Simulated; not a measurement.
**GeSb₂Te₄: a line through a two-coordinate scan**

Aim: follow the energy of GeSb2Te4 (I-4m2, No. 119; 7 atoms in the cell) along one coordinate, shift of Te4 along [0 0 1], with the other held at c/a of the conventional cell at fixed volume = 1.587.

Computed with an electronic-structure code (DFT PBE, scalar-relativistic, plane waves, PAW, unless a step's input says otherwise).

3 further runs of the same task are left out: 3 set aside as unsound or not needed.

## (1) The structure to begin with

Symmetry: I-4m2, No. 119, tetragonal system. The conventional cell has a = 6.117 Å, b = 6.117 Å, c = 12.133 Å, α = 90.00°, β = 90.00°, γ = 90.00°. Around Ge (site symmetry -4m2) lie 6 Te at 2.99 to 3.06 Å. Around Sb (site symmetry -4m2) lie 6 Te at 3.06 to 3.08 Å. Te (site symmetry 2mm) has 2 Ge at 3.06 Å and 3 Sb at 3.06 to 3.08 Å as nearest neighbours. Around Te (site symmetry 2mm) lie 1 Ge at 2.99 Å and 3 Sb at 3.06 to 3.08 Å.

Coordinates:

```cif
data_structure
_symmetry_space_group_name_H-M 'I-4m2'
_symmetry_Int_Tables_number 119
_cell_length_a 6.1171
_cell_length_b 6.1171
_cell_length_c 12.1326
_cell_angle_alpha 90.000
_cell_angle_beta 90.000
_cell_angle_gamma 90.000
_cell_volume 454.00
loop_
_atom_site_label
_atom_site_type_symbol
_atom_site_symmetry_multiplicity
_atom_site_Wyckoff_symbol
_atom_site_fract_x
_atom_site_fract_y
_atom_site_fract_z
_atom_site_occupancy
Ge1 Ge 2 a 0.00000 0.00000 0.00000 1
Sb1 Sb 2 b 0.50000 0.50000 0.00000 1
Sb2 Sb 2 d 0.50000 0.00000 0.25000 1
Te1 Te 4 f 0.00000 0.50000 0.00348 1
Te2 Te 4 e 0.00000 0.00000 0.24617 1
```

It goes back to an entry of the Materials Project, which need not be the stable form.

This cell was relaxed beforehand with the same method: volume 32.43 Å³/atom, gap on the mesh none (metal).

## (2) What is varied

Atoms count from 1 in the order of the input.

The energy is mapped over a free internal coordinate and the cell.

First coordinate, shift of Te4 along [0 0 1], its symmetry partners moved as symmetry demands (measured in the relaxed cell): 5 values from −0.150 Å. Second coordinate, c/a of the conventional cell at fixed volume: 5 values from 1.587 to 2.380.

Nothing else is relaxed (all other coordinates fixed). Energies count from the relaxed crystal. Points are written as (first, second).

## (3) Grid point (−0.150 Å, 1.587)

input.yaml

```yaml
crystal:
  lattice:
    - [-3.294751658, 3.294751658, 5.2277824557]
    - [3.294751658, -3.294751658, 5.2277824557]
    - [3.294751658, 3.294751658, -5.2277824557]
  atoms:
    - { symbol: Ge, position: [0.0, 0.0, 0.0] }
    - { symbol: Sb, position: [0.5, 0.5, 0.0] }
    - { symbol: Sb, position: [0.25, 0.75, 0.5] }
    - { symbol: Te, position: [0.4911158963, -0.0088841037, 0.5] }
    - { symbol: Te, position: [0.2461672725, 0.2461672725, 0.0] }
    - { symbol: Te, position: [1.0088841037, 0.5088841037, 0.5] }
    - { symbol: Te, position: [0.7538327275, 0.7538327275, 0.0] }
basis:
  ecutwfc: 420
kpoints:
  mp_grid: { grid: [10, 10, 10] }
hamiltonian:
  xc: pbe
  pseudopotentials: { kind: paw, paw: { folder: soft_1 } }
scf:
  occupations: { method: gaussian, width: 0.15 }
output:
  forces: true
  stress: true
  eigenvalues: true
  write_density: true
  write_potential: true
  elf: true
  volumetric_format: npy
```

The run is started by

```sh
> dft run input.yaml --threads 4 --pin off --max-ram 8192MiB --backend cpu --events-out ev --progress --plain --runs-dir out
```

What it wrote, cut to the lines that bear on the results:

```text
Warning: RAYON_NUM_THREADS=4 ignored (pool sized by the plan → 4); use --threads N
[...]
Pseudopotentials: kind: paw
Pseudopotential: Ge, paw, valence charge 14, recommended cutoff 420 eV (normal), <dir>
Pseudopotential: Sb, paw, valence charge 15, recommended cutoff 420 eV (normal), <dir>
Pseudopotential: Te, paw, valence charge 16, recommended cutoff 420 eV (normal), <dir>
Functional definition: PBE
[...]
Crystal: 7 atoms, lattice volume = 226.998 Å³
Basis set: ecut = 420 eV, 4473 PW (Γ), exchange–correlation on 96×96×96 points (8 copies of the dense FFT grid, shifted against one another)
Bands: 65, of which v1, the nominal top of the filled ones, is band 54 counted from 1 (53 counted from 0)
Symmetry: 8 space group operations
Space group: I-4m2 (ITA 119), of the structure as read, at distance tolerance 6.1e-5 Å
k-points: 102 of 1000 (time reversal used)
[...]
SCF iter   1: F=—  HF=-45180.793127 eV  |F-HF|=—  |Δ(HF+E_count)|=         —  Δρ=1.35e-2  dr2=5.79e-1  ethr=3.10e-3  ⟨swp⟩=10.5  Hψ=30960  notcnv=0  defer=4
[...]
SCF iter   9: F=-45180.741161 eV  HF=-45180.741161 eV  |F-HF|=7.64e-10  |Δ(HF+E_count)|=  8.66e-10  Δρ=2.23e-6  dr2=1.71e-8  ethr=9.26e-11  ⟨swp⟩=19.0  Hψ=55809  notcnv=0
[...]
SCF converged after 9 iterations
Free energy (F): -45180.741161 eV
[...]
E sigma→0 (E₀):  -45180.709259 eV
Entropy (-TS):   -0.063803 eV (-9.115 meV/atom)
Fermi energy:    8.571361 eV
[...]
--- Forces (eV/Å), atoms counted from 1 ---
  atom   1  Ge    -0.00000000     0.00000000    -0.00000000
  atom   2  Sb    -0.00000000     0.00000000     0.00000000
  atom   3  Sb    -0.00000000     0.00000000     0.00000000
  atom   4  Te     0.00000000     0.00000000     3.99617246
  atom   5  Te    -0.00000000     0.00000000    -0.83495345
  atom   6  Te     0.00000000     0.00000000    -3.99617246
  atom   7  Te    -0.00000000     0.00000000     0.83495345
[...]
--- Stress (GPa, compression-positive) ---
       -3.042901       0.000000      -0.000000
        0.000000      -3.042901       0.000000
       -0.000000       0.000000      28.506948
  P = ⅓ Tr σ = 7.4737 GPa (74.737 kbar)
--- Band table (eV; the first three rows and the last of 102) ---
[...]
```

It took 93 s on 4 threads of Arm Neoverse N1, shared host; peak memory 1.3 GiB.

Axes a, b and c in the maps are those of this run's conventional cell (a, b, c = 6.590, 6.590, 10.456 Å).

Density in a lattice plane of the grid's cell (edges 6.59 and 10.46 Å, at 0.000 of the third edge), which holds Ge and Sb and Te.

Ten even steps from '0' (0.01 e/Å³) to '9' (48.81 e/Å³):
```
1000000000000000
0000000000000000
0000000000000000
1000000000000000
3100000000000001
0000000000000000
0000000000000000
0000000000000000
1000000000000000
3100000131000001
1000000010000000
0000000000000000
0000000000000000
0000000010000000
3100000131000001
1000000010000000
0000000000000000
0000000000000000
1000000010000000
9200000131000002
```
Columns run along the first of these edges and rows up along the second, over one cell in 16 and 20 even steps from the bottom left corner. Atoms in the plane (fractional): Ge at (0.00, 0.00), Sb at (0.00, 0.50), Sb at (0.50, 0.25), Te at (0.50, 0.49), Te at (0.00, 0.25), Te at (0.50, 0.01), Te at (0.00, 0.75).

ELF in the same plane.

Values, 12 rows by 8 columns:
```
0.52 0.46 0.18 0.67 0.56 0.67 0.18 0.46
0.40 0.60 0.25 0.09 0.35 0.09 0.25 0.60
0.06 0.46 0.70 0.03 0.01 0.03 0.70 0.46
0.43 0.59 0.20 0.08 0.35 0.08 0.20 0.59
0.37 0.43 0.19 0.63 0.56 0.63 0.19 0.43
0.14 0.36 0.46 0.43 0.06 0.43 0.46 0.36
0.37 0.42 0.23 0.51 0.34 0.51 0.23 0.42
0.43 0.48 0.17 0.42 0.38 0.42 0.17 0.48
0.06 0.42 0.49 0.35 0.10 0.35 0.49 0.42
0.40 0.50 0.19 0.41 0.38 0.41 0.19 0.50
0.52 0.43 0.21 0.52 0.34 0.52 0.21 0.43
0.94 0.47 0.44 0.45 0.06 0.45 0.44 0.47
```
Columns run along the first of these edges and rows up along the second, over one cell in 8 and 12 even steps from the bottom left corner. Atoms in the plane (fractional): Ge at (0.00, 0.00), Sb at (0.00, 0.50), Sb at (0.50, 0.25), Te at (0.50, 0.49), Te at (0.00, 0.25), Te at (0.50, 0.01), Te at (0.00, 0.75).

Both are smooth fields of the valence electrons: close to the nuclei they are not physical.

The highest ELF values outside the cores: 0.80 beside Te, off the lines to its neighbours, 1.4 Å from Te; 0.69 on the Te–Ge line, 1.3 Å from Te; 0.62 on the Te–Sb line, 1.4 Å from Te.

That is 524 meV/atom from the zero.

## (4) The run at (−0.075 Å, 1.587)

input.yaml, as its differences from that of step 3:

```diff
@@ -9,5 +9,5 @@
     - { symbol: Sb, position: [0.25, 0.75, 0.5] }
-    - { symbol: Te, position: [0.4911158963, -0.0088841037, 0.5] }
+    - { symbol: Te, position: [0.4972975708, -0.0027024292, 0.5] }
     - { symbol: Te, position: [0.2461672725, 0.2461672725, 0.0] }
-    - { symbol: Te, position: [1.0088841037, 0.5088841037, 0.5] }
+    - { symbol: Te, position: [1.0027024292, 0.5027024292, 0.5] }
     - { symbol: Te, position: [0.7538327275, 0.7538327275, 0.0] }
@@ -26,5 +26 @@
   eigenvalues: true
-  write_density: true
-  write_potential: true
-  elf: true
-  volumetric_format: npy
```

The run is started by

```sh
> dft run input.yaml --threads 4 --pin off --max-ram 8192MiB --backend cpu --events-out ev --progress --plain --runs-dir out
```

What it wrote, cut to the lines that bear on the results:

```text
Warning: RAYON_NUM_THREADS=4 ignored (pool sized by the plan → 4); use --threads N
[...]
Pseudopotentials: kind: paw
Pseudopotential: Ge, paw, valence charge 14, recommended cutoff 420 eV (normal), <dir>
Pseudopotential: Sb, paw, valence charge 15, recommended cutoff 420 eV (normal), <dir>
Pseudopotential: Te, paw, valence charge 16, recommended cutoff 420 eV (normal), <dir>
Functional definition: PBE
[...]
Crystal: 7 atoms, lattice volume = 226.998 Å³
Basis set: ecut = 420 eV, 4473 PW (Γ), exchange–correlation on 96×96×96 points (8 copies of the dense FFT grid, shifted against one another)
Bands: 65, of which v1, the nominal top of the filled ones, is band 54 counted from 1 (53 counted from 0)
Symmetry: 8 space group operations
Space group: I-4m2 (ITA 119), of the structure as read, at distance tolerance 6.1e-5 Å
k-points: 102 of 1000 (time reversal used)
[...]
SCF iter   9: F=-45181.204203 eV  HF=-45181.204203 eV  |F-HF|=3.49e-9  |Δ(HF+E_count)|=   1.98e-8  Δρ=2.54e-6  dr2=2.36e-8  ethr=9.26e-11  ⟨swp⟩=13.8  Hψ=33422  notcnv=0
[...]
SCF converged after 9 iterations
Free energy (F): -45181.204203 eV
[...]
E sigma→0 (E₀):  -45181.168876 eV
Entropy (-TS):   -0.070655 eV (-10.094 meV/atom)
Fermi energy:    8.497630 eV
[...]
--- Forces (eV/Å), atoms counted from 1 ---
  atom   1  Ge    -0.00000000     0.00000000     0.00000000
  atom   2  Sb    -0.00000000     0.00000000     0.00000000
  atom   3  Sb    -0.00000000    -0.00000000     0.00000000
  atom   4  Te     0.00000000     0.00000000     3.18502263
  atom   5  Te     0.00000000     0.00000000    -0.81431285
  atom   6  Te     0.00000000     0.00000000    -3.18502263
  atom   7  Te    -0.00000000     0.00000000     0.81431285
[...]
--- Stress (GPa, compression-positive) ---
       -3.377014       0.000000      -0.000000
        0.000000      -3.377014       0.000000
       -0.000000       0.000000      26.139737
  P = ⅓ Tr σ = 6.4619 GPa (64.619 kbar)
--- Band table (eV; the first three rows and the last of 102) ---
[...]
```

It took 62 s on 4 threads of Arm Neoverse N1, shared host; peak memory 1.3 GiB.

That is 458 meV/atom from the zero.

[end of part 1 of 2]
